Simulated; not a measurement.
A run of the program is set up as follows.

input.yaml

```yaml
crystal:
  lattice:
    - [2.7954327564, 0.0, 0.0]
    - [-1.3977163782, 2.4209157816, 0.0]
    - [0.0, 0.0, 4.437367]
  atoms:
    - { symbol: Rh, position: [0.3333333333, 0.6666666667, 0.0] }
    - { symbol: Mo, position: [0.0, 0.0, 0.5] }
hamiltonian:
  xc: pbesol
  pseudopotentials: { kind: paw }
kpoints:
  mp_grid: { grid: [11, 11, 6] }
scf:
  occupations: { method: fermi_dirac, width: 0.05 }
output:
  forces: true
  stress: true
  eigenvalues: true
  write_density: true
  write_potential: true
  elf: true
  volumetric_format: npy
relax:
  f_tol: 0.01
  max_steps: 40
  cell: { stress_tol: 0.05, p_target: 5.0 }
```

Potentials or basis: built-in PAW.

Launch:

```sh
$ dft run input.yaml --threads 2 --pin off --max-ram 5632MiB --backend cpu --events-out ev --progress --plain --runs-dir out
```

Estimate the space group after relaxing (to 0.05 Å).

P-6m2 (No. 187).

Estimate the relaxed volume.

14.06 Å³/atom.

Estimate the relaxed cell.

a = 2.729 Å, b = 2.729 Å, c = 4.362 Å, α = 90.00°, β = 90.00°, γ = 120.00°.

What does it give for the band gap on the k mesh?

None (metal or under the smearing width).

Final structure:
```
Rh Mo
1.0
     2.72867    0.00000    0.00000
    -1.36434    2.36310    0.00000
     0.00000    0.00000    4.36202
Rh Mo
1 1
Direct
  0.33333 0.66667 0.00000
  0.00000 0.00000 0.50000
```

Caveat: the PAW data sets come from PBE, with cores solved anew for the run's functional, which leaves a small shift of forces and pressure.

The PBEsol cell relaxation behind this (2 atoms in its input) needed 36 s of wall time on 2 threads of Intel Xeon at 2.5 GHz (Skylake/Cascade Lake), with a peak memory of 0.4 GiB. The host was shared with other jobs. The program was a development build.
